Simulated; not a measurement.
Program: an electronic-structure code.

Input file:

```yaml
crystal:
  lattice:
    - [-2.4814, 4.297911, 5.436]
    - [4.9628, 0.0, 5.436]
    - [4.9628, 8.595822, 0.0]
  atoms:
    - { symbol: Si, position: [0.09146254, 0.58784096, 0.95594846] }
    - { symbol: Si, position: [0.39980262, 0.93145087, 0.03123078] }
    - { symbol: Si, position: [-0.00663814, -0.00300925, 0.26346425] }
    - { symbol: O, position: [0.31768097, 0.47330126, 0.9706997] }
    - { symbol: O, position: [0.17750652, 0.01612973, 0.1191008] }
    - { symbol: O, position: [0.93555386, 0.52010705, 0.11151033] }
    - { symbol: O, position: [0.56957906, 0.30433558, 0.14369885] }
    - { symbol: O, position: [0.91817024, 0.1995645, 0.3121441] }
    - { symbol: O, position: [0.55981749, 0.99016195, 0.07882123] }
    - { symbol: Si, position: [0.09830205, 0.58542978, 0.44364688] }
    - { symbol: Si, position: [0.41764759, 0.91202413, 0.53731196] }
    - { symbol: Si, position: [-0.0102882, 0.01695641, 0.76191086] }
    - { symbol: O, position: [0.30661762, 0.46245188, 0.48607347] }
    - { symbol: O, position: [0.20396503, 0.00037127, 0.63062683] }
    - { symbol: O, position: [0.93238158, 0.49809238, 0.60676808] }
    - { symbol: O, position: [0.6051708, 0.29056148, 0.62062913] }
    - { symbol: O, position: [0.95277882, 0.18921264, 0.85110471] }
    - { symbol: O, position: [0.58697964, 0.96190899, 0.58310487] }
    - { symbol: Si, position: [0.59543845, 0.06460632, 0.2019293] }
    - { symbol: Si, position: [0.9004868, 0.43730942, 0.29621597] }
    - { symbol: Si, position: [0.5042325, 0.49836297, 0.500399] }
    - { symbol: O, position: [0.81471259, 0.95137714, 0.22774766] }
    - { symbol: O, position: [0.65591929, 0.54656729, 0.33933884] }
    - { symbol: O, position: [0.43392142, 0.01007672, 0.36130484] }
    - { symbol: O, position: [0.06064353, 0.82350139, 0.40740231] }
    - { symbol: O, position: [0.45491904, 0.67102405, 0.58126195] }
    - { symbol: O, position: [0.07926034, 0.5370087, 0.3019453] }
    - { symbol: Si, position: [0.59894716, 0.04370678, 0.71098908] }
    - { symbol: Si, position: [0.91017221, 0.42798832, 0.79664928] }
    - { symbol: Si, position: [0.5003281, 0.49597597, 0.01473178] }
    - { symbol: O, position: [0.79906626, 0.92844881, 0.76484432] }
    - { symbol: O, position: [0.68004707, 0.52348003, 0.86297344] }
    - { symbol: O, position: [0.41214004, 0.0365421, 0.85451532] }
    - { symbol: O, position: [0.06723783, 0.82430284, 0.89641376] }
    - { symbol: O, position: [0.44327363, 0.69254085, 0.07272402] }
    - { symbol: O, position: [0.06631569, 0.51037045, 0.82593178] }
    - { symbol: Si, position: [0.88695248, 0.28326323, 0.55756756] }
basis:
  ecutwfc: 420.0
kpoints:
  mp_grid: { grid: [2, 2, 2] }
hamiltonian:
  xc: pbe
  dispersion: d3bj
  pseudopotentials: { kind: paw, paw: { folder: soft_1 } }
scf:
  occupations: { method: fermi_dirac, width: 0.02 }
  lower_state_search: "off"
  max_iter: 2
neb:
  images: 3
  f_tol: 0.05
  max_iterations: 8
  order_check: false
  spring: 100.0
  optimiser: fire
  final_atoms:
    - { symbol: Si, position: [0.09827684, 0.57799749, 0.95262659] }
    - { symbol: Si, position: [0.41735792, 0.91526057, 0.0426758] }
    - { symbol: Si, position: [0.01129456, 0.00902574, 0.26188295] }
    - { symbol: O, position: [0.32134398, 0.47498732, 0.97199926] }
    - { symbol: O, position: [0.1924585, 0.03411657, 0.11275963] }
    - { symbol: O, position: [0.93276992, 0.54964279, 0.10981537] }
    - { symbol: O, position: [0.57501301, 0.30065381, 0.1424827] }
    - { symbol: O, position: [0.9329822, 0.2073076, 0.32212846] }
    - { symbol: O, position: [0.58192241, 0.95616593, 0.09706398] }
    - { symbol: Si, position: [0.07594547, 0.59125984, 0.45919947] }
    - { symbol: Si, position: [0.40477094, 0.92201914, 0.53208839] }
    - { symbol: Si, position: [-0.03451111, 0.00069376, 0.76409156] }
    - { symbol: O, position: [0.30230455, 0.45018813, 0.49426031] }
    - { symbol: O, position: [0.18173079, 0.04945949, 0.61975824] }
    - { symbol: O, position: [0.90156861, 0.56811153, 0.60960566] }
    - { symbol: O, position: [0.62120048, 0.31144514, 0.61608806] }
    - { symbol: O, position: [0.86000509, 0.18692097, 0.83805023] }
    - { symbol: O, position: [0.58492104, 0.94420381, 0.5777273] }
    - { symbol: Si, position: [0.60511695, 0.06332039, 0.20539778] }
    - { symbol: Si, position: [0.89543195, 0.44696566, 0.28384652] }
    - { symbol: Si, position: [0.5066824, 0.50037602, 0.51122166] }
    - { symbol: O, position: [0.82523609, 0.9645222, 0.23442788] }
    - { symbol: O, position: [0.66343669, 0.55110297, 0.35256162] }
    - { symbol: O, position: [0.42714186, 0.02238943, 0.35765463] }
    - { symbol: O, position: [0.09722935, 0.81818748, 0.38648538] }
    - { symbol: O, position: [0.39799205, 0.69059992, 0.58008907] }
    - { symbol: O, position: [0.04978544, 0.49353787, 0.34582634] }
    - { symbol: Si, position: [0.57700198, 0.07761193, 0.68904983] }
    - { symbol: Si, position: [0.91465862, 0.4142723, 0.77908159] }
    - { symbol: Si, position: [0.50935293, 0.49627491, 0.01379337] }
    - { symbol: O, position: [0.81878521, 0.96454091, 0.69465773] }
    - { symbol: O, position: [0.69094234, 0.52808344, 0.8700368] }
    - { symbol: O, position: [0.4701639, -0.00791025, 0.86616642] }
    - { symbol: O, position: [0.07244186, 0.81593378, 0.87739216] }
    - { symbol: O, position: [0.42719552, 0.67900518, 0.09360674] }
    - { symbol: O, position: [0.05566779, 0.47590617, 0.85108928] }
    - { symbol: Si, position: [1.24110258, 0.24303291, 0.67532281] }
```

Command:

```bash
$ dft run input.yaml --threads 4 --pin off --max-ram 10240MiB --backend cpu --events-out ev --progress --plain --runs-dir out
```

Question: Does this input run?

Answer: No converged result was reached.

```
[...]
Error: did not converge after 2 iterations: dr2 = 4.89e0 (threshold 1.00e-7), under the density mixer `msr1`, which `scf.mixing.algorithm: auto` chose by the deck's other keys (type `scf.mixing.algorithm: msr1` to keep it); raise `scf.max_iter`, which need not help a stalled SCF, or adjust the mixing (`scf.mixing`) or, under a smearing, its width (`scf.occupations.width`, in either direction: another width is another result); this run sums exchange and correlation on more points than the dense …
```

Timing: the run behind this (37 atoms in its input, 2 SCF iterations) lasted 4.4 s of wall time on 4 threads of Intel Xeon Platinum 8488C (Sapphire Rapids), with a peak memory of 1.6 GiB. The host was shared, and the program was a development build.
